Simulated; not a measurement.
# Cl₃H₃O₄SiTi: a spread of methods and bases, part 2 of 2

Gaussian basis; the settings change from run to run. Earlier steps stand in the parts before.

## (7) wB97M-V/def2-TZVPD

Options: coordinates scaled by 0.92, a grid of angular degree 11.

The input, in.yaml:

```yaml
crystal:
  periodic: [false, false, false]
  atoms:
    - {symbol: O, position_ang: [0.932247, 0.521931, -1.737209]}
    - {symbol: Si, position_ang: [0.682232, -0.461732, -0.647166]}
    - {symbol: O, position_ang: [1.960597, -1.131083, -0.277006]}
    - {symbol: O, position_ang: [-0.315121, -1.533376, -0.955445]}
    - {symbol: O, position_ang: [0.131792, 0.386212, 0.487152]}
    - {symbol: Ti, position_ang: [-1.011778, 1.087899, 1.361507]}
    - {symbol: Cl, position_ang: [-0.898686, 3.078431, 1.180585]}
    - {symbol: Cl, position_ang: [-2.759396, 0.418014, 0.614489]}
    - {symbol: Cl, position_ang: [-0.825264, 0.533237, 3.279317]}
    - {symbol: H, position_ang: [1.431782, 0.268225, -2.417617]}
    - {symbol: H, position_ang: [1.911367, -1.904660, 0.143278]}
    - {symbol: H, position_ang: [-1.168931, -1.314067, -1.000603]}
basis:
  gaussian: {orbitals: def2-TZVPD, final_grid: {core_spheres: 5, valence_spheres: 4, degree: 11}}
hamiltonian: {xc: {name: wB97M-V}}
output: {forces: true}
```

Command:

```bash
dft run in.yaml --threads 4 --pin off --events-out ev --progress --plain --max-ram 66560MiB --backend cuda --devices 0, --max-vram 37GiB
```

Standard output, shortened:

```text
Functional definition: wB97M-V
  name "wB97M-V"
  cite "Mardirossian & Head-Gordon, J. Chem. Phys. 144, 214110 (2016) doi:10.1063/1.4952647"
  cite "Becke, J. Chem. Phys. 107, 8554 (1997) doi:10.1063/1.475007"
  cite "Vydrov & Van Voorhis, J. Chem. Phys. 133, 244103 (2010) doi:10.1063/1.3521275"
  # Of w^i u^j: cxij and so on, Table III.
[...]
  gx(w, u) = 1 - cx + cx01*u + cx10*w
  gss(w, u) = css00 + css04*u^4 + css10*w + css20*w^2 + css43*w^4*u^3
  gos(w, u) = cos00 + cos10*w + (cos20 + cos21*u)*w^2 + (cos60 + cos61*u)*w^6
[...]
      + integral(e_c_pw_mod_opposite_spin*gos(b97_w_opposite, b97_u_opposite)) + vv10(b, c)
2484 factors; their error is unknown
645 factors; integrals over basis functions are off by at most 3.7e-5 eV
[...]
Atom 2 at     1.960597    -1.131083    -0.277006 Å, force     6.126707     1.068086    -0.511035 eV/Å
Atom 3 at    -0.315121    -1.533376    -0.955445 Å, force     0.042014    -6.040562    -1.154219 eV/Å
Atom 4 at     0.131792     0.386212     0.487152 Å, force     2.798312     0.359867     0.912420 eV/Å
Atom 5 at    -1.011778     1.087899     1.361507 Å, force    -1.930866     1.339458     1.778733 eV/Å
Atom 6 at    -0.898686     3.078431     1.180585 Å, force     0.293203     5.143148    -0.484513 eV/Å
Atom 7 at    -2.759396     0.418014     0.614489 Å, force    -4.374649    -1.642349    -1.876100 eV/Å
Atom 8 at    -0.825264     0.533237     3.279317 Å, force     0.515363    -1.448828     4.865339 eV/Å
Atom 9 at     1.431782     0.268225    -2.417617 Å, force     2.988480    -1.134816    -4.393138 eV/Å
Atom 10 at     1.911367    -1.904660     0.143278 Å, force     0.278155    -4.760230     2.577029 eV/Å
Atom 11 at    -1.168931    -1.314067    -1.000603 Å, force    -5.278226     0.922142    -0.381490 eV/Å
Dipole moment:     0.123726    -0.377513    -0.284731 e Å
```

Wall time 15 s (1 × H100 (card shared with other runs) with 4 threads of AMD EPYC 7R13, shared host); peak host memory 1.2 GiB.

Largest force 6.265 eV/Å, dipole 2.35 D.

## (8) LC-wPBE/6-31G

Set apart from the defaults: the search for lower states set to light.

The input, in.yaml:

```yaml
crystal:
  periodic: [false, false, false]
  atoms:
    - {symbol: O, position_ang: [1.013312, 0.567316, -1.888271]}
    - {symbol: Si, position_ang: [0.741556, -0.501882, -0.703442]}
    - {symbol: O, position_ang: [2.131084, -1.229438, -0.301093]}
    - {symbol: O, position_ang: [-0.342523, -1.666713, -1.038527]}
    - {symbol: O, position_ang: [0.143253, 0.419795, 0.529513]}
    - {symbol: Ti, position_ang: [-1.099759, 1.182498, 1.479899]}
    - {symbol: Cl, position_ang: [-0.976833, 3.346121, 1.283244]}
    - {symbol: Cl, position_ang: [-2.999344, 0.454363, 0.667923]}
    - {symbol: Cl, position_ang: [-0.897026, 0.579605, 3.564475]}
    - {symbol: H, position_ang: [1.556285, 0.291549, -2.627845]}
    - {symbol: H, position_ang: [2.077573, -2.070283, 0.155737]}
    - {symbol: H, position_ang: [-1.270577, -1.428333, -1.087612]}
basis:
  gaussian: {orbitals: 6-31G}
hamiltonian: {xc: {name: LC-wPBE}}
scf: {lower_state_search: light}
```

Command:

```bash
dft run in.yaml --threads 4 --pin off --events-out ev --progress --plain --max-ram 66560MiB --backend cpu
```

Standard output, shortened:

```text
Functional definition: LC-wPBE
  name "LC-wPBE"
  cite "Vydrov & Scuseria, J. Chem. Phys. 125, 234109 (2006) doi:10.1063/1.2409292"
  cite "Heyd & Scuseria, J. Chem. Phys. 120, 7274 (2004) doi:10.1063/1.1668634"
  cite "Ernzerhof & Perdew, J. Chem. Phys. 109, 3313 (1998) doi:10.1063/1.476928"
  cite "Perdew, Burke & Ernzerhof, Phys. Rev. Lett. 77, 3865 (1996) doi:10.1103/PhysRevLett.77.3865"
  parent pbe
[...]
1743 factors; their error is unknown
562 factors; integrals over basis functions are off by at most 2.0e-5 eV
[...]
mean field -76776.95825163 eV, -2821.5011744559 hartree, gradient 7.7e-5 eV, S^2 0.000000; 0 other end points of the search recorded, 0 dependent functions left out
reference -76776.95825164 eV, -2821.5011744564 hartree; 61, 61 occupied and 62, 62 virtual orbitals, 1743 factors
Total energy: -76776.95825164 eV, -2821.5011744564 hartree
```

Wall time 2.7 s (4 threads of AMD EPYC 7R13, shared host); peak memory 0.37 GiB.

## (9) wB97X/cc-pVTZ

Edit in.yaml of step 8 so:

```diff
@@ -16,4 +16,4 @@
 basis:
-  gaussian: {orbitals: 6-31G}
-hamiltonian: {xc: {name: LC-wPBE}}
-scf: {lower_state_search: light}
+  gaussian: {orbitals: cc-pVTZ}
+hamiltonian: {xc: {name: wB97X}}
+output: {forces: true}
```

Command:

```bash
dft run in.yaml --threads 4 --pin off --events-out ev --progress --plain --max-ram 66560MiB --backend cuda --devices 0, --max-vram 37GiB
```

Standard output, shortened:

```text
Functional definition: wB97X
  name "wB97X"
  cite "Chai & Head-Gordon, J. Chem. Phys. 128, 084106 (2008) doi:10.1063/1.2834918"
  cite "Becke, J. Chem. Phys. 107, 8554 (1997) doi:10.1063/1.475007"
[...]
  # The coefficients of nought are those of the uniform gas.
[...]
      + exact_x_lr(omega)
[...]
      + integral(e_c_pw_opposite_spin*poly(b97_u_opposite, 1, cos1, cos2, cos3, cos4))
2545 factors; their error is unknown
436 factors; integrals over basis functions are off by at most 3.0e-5 eV
[...]
mean field -76814.13609599 eV, -2822.8674350362 hartree, gradient 2.4e-5 eV, S^2 0.000000; 0 other end points of the search recorded, 0 dependent functions left out
[...]
reference -76814.13603838 eV, -2822.8674329189 hartree; 61, 61 occupied and 305, 305 virtual orbitals, 2545 factors
Total energy: -76814.13603838 eV, -2822.8674329189 hartree
[...]
Atom 2 at     2.131084    -1.229438    -0.301093 Å, force     0.214419    -0.237187     0.143945 eV/Å
Atom 3 at    -0.342523    -1.666713    -1.038527 Å, force    -0.311375    -0.137956    -0.042212 eV/Å
Atom 4 at     0.143253     0.419795     0.529513 Å, force    -0.160052     0.220948     0.300634 eV/Å
Atom 5 at    -1.099759     1.182498     1.479899 Å, force     0.088044    -0.049095    -0.065233 eV/Å
Atom 6 at    -0.976833     3.346121     1.283244 Å, force     0.007563     0.083244    -0.004698 eV/Å
Atom 7 at    -2.999344     0.454363     0.667923 Å, force    -0.082727    -0.033666    -0.036511 eV/Å
Atom 8 at    -0.897026     0.579605     3.564475 Å, force     0.010527    -0.020337     0.082242 eV/Å
Atom 9 at     1.556285     0.291549    -2.627845 Å, force    -0.065152     0.056751     0.074975 eV/Å
Atom 10 at     2.077573    -2.070283     0.155737 Å, force     0.032143     0.098536    -0.054767 eV/Å
Atom 11 at    -1.270577    -1.428333    -1.087612 Å, force     0.081013    -0.050994    -0.008929 eV/Å
Dipole moment:     0.169471    -0.436028    -0.348032 e Å
```

It took 13 s on 1 × H100 (card shared with other runs) with 4 threads of AMD EPYC 7R13, shared host; peak host memory 1.2 GiB.

Largest force 0.406 eV/Å, dipole 2.80 D.

## (10) wB97M-V/aug-cc-pVTZ

Options: finite nuclei, high accuracy, the search for lower states set to full.

Edit in.yaml of step 9 so:

```diff
@@ -16,4 +16,6 @@
 basis:
-  gaussian: {orbitals: cc-pVTZ}
-hamiltonian: {xc: {name: wB97X}}
+  gaussian: {orbitals: aug-cc-pVTZ, nuclear_model: gaussian}
+hamiltonian: {xc: {name: wB97M-V}}
+accuracy: high
+scf: {lower_state_search: full}
 output: {forces: true}
```

The command is unchanged.

Standard output, shortened:

```text
Functional definition: wB97M-V
  name "wB97M-V"
  cite "Mardirossian & Head-Gordon, J. Chem. Phys. 144, 214110 (2016) doi:10.1063/1.4952647"
  cite "Becke, J. Chem. Phys. 107, 8554 (1997) doi:10.1063/1.475007"
  cite "Vydrov & Van Voorhis, J. Chem. Phys. 133, 244103 (2010) doi:10.1063/1.3521275"
  # Of w^i u^j: cxij and so on, Table III.
[...]
  gx(w, u) = 1 - cx + cx01*u + cx10*w
  gss(w, u) = css00 + css04*u^4 + css10*w + css20*w^2 + css43*w^4*u^3
  gos(w, u) = cos00 + cos10*w + (cos20 + cos21*u)*w^2 + (cos60 + cos61*u)*w^6
[...]
      + integral(e_c_pw_mod_opposite_spin*gos(b97_w_opposite, b97_u_opposite)) + vv10(b, c)
8447 factors; integrals over basis functions are off by at most 2.0e-8 eV
1163 factors; integrals over basis functions are off by at most 1.8e-9 eV
[...]
Atom 2 at     2.131084    -1.229438    -0.301093 Å, force     0.305947    -0.163858     0.095536 eV/Å
Atom 3 at    -0.342523    -1.666713    -1.038527 Å, force    -0.237803    -0.245381    -0.072079 eV/Å
Atom 4 at     0.143253     0.419795     0.529513 Å, force    -0.073063     0.160796     0.210068 eV/Å
Atom 5 at    -1.099759     1.182498     1.479899 Å, force     0.049964    -0.032458    -0.037358 eV/Å
Atom 6 at    -0.976833     3.346121     1.283244 Å, force     0.010280     0.125219    -0.012830 eV/Å
Atom 7 at    -2.999344     0.454363     0.667923 Å, force    -0.104107    -0.046867    -0.051419 eV/Å
Atom 8 at    -0.897026     0.579605     3.564475 Å, force     0.013890    -0.034947     0.119850 eV/Å
Atom 9 at     1.556285     0.291549    -2.627845 Å, force     0.011278     0.019328    -0.033285 eV/Å
Atom 10 at     2.077573    -2.070283     0.155737 Å, force     0.023385    -0.019732     0.007930 eV/Å
Atom 11 at    -1.270577    -1.428333    -1.087612 Å, force    -0.038720    -0.015823    -0.006382 eV/Å
Dipole moment:     0.141458    -0.402394    -0.312510 e Å
```

Run time: 2 min. Hardware: 1 × H100 (card shared with other runs) with 4 threads of AMD EPYC 7R13, shared host; peak host memory 2.6 GiB.

Largest force 0.360 eV/Å, dipole 2.54 D.

## (11) All runs side by side

| level | charge | multiplicity | geometry | functions | energy (eV) | time |
| --- | --- | --- | --- | --- | --- | --- |
| PBE0-DH/def2-mTZVPP | 0 | 1 | relaxed | 252 | -76781.293 | 34 s |
| SPW92/aug-cc-pVDZ | 0 | 1 | relaxed | 286 | -76546.784 | 7 s |
| HF/def2-TZVPP | 0 | 1 | shaken | 398 | -76672.068 | 14 s |
| LC-wPBE/def2-SVPD | 0 | 1 | relaxed | 255 | -76765.506 | 9 s |
| LC-wPBE/cc-pVDZ | 1 | 2 | relaxed | 186 | -76776.168 | 66 s |
| wB97M-V/def2-TZVPD | 0 | 1 | scaled | 416 | -76806.353 | 15 s |
| LC-wPBE/6-31G | 0 | 1 | relaxed | 123 | -76776.958 | 2.7 s |
| wB97X/cc-pVTZ | 0 | 1 | relaxed | 366 | -76814.136 | 13 s |
| wB97M-V/aug-cc-pVTZ | 0 | 1 | relaxed | 546 | -76811.092 | 2 min |

## (12) Summary of results

What follows sums up all 2 parts.

```
                                         quantity                       value
                                             runs                           9
                                         quickest        LC-wPBE/6-31G, 2.7 s
                                          slowest  wB97M-V/aug-cc-pVTZ, 2 min
spread of total energies, same state and geometry                    267.4 eV
                  dipole, same state and geometry              2.54 to 2.80 D
```

wB97M-V/aug-cc-pVTZ took 45 times as long as LC-wPBE/6-31G. The jobs differ in tasks and options as well as level. Total energies at one charge and spin differ by 267 eV between levels, so only differences within one level mean anything. At the PBE0-D4/def2-TZVP geometry and in the same state, runs without warnings or point charges leave forces up to 1.50 eV/Å (LC-wPBE/def2-SVPD), against 7.5 eV/Å where the atoms were moved. At that geometry and state the dipole changes by 10 % between the lowest and highest value.
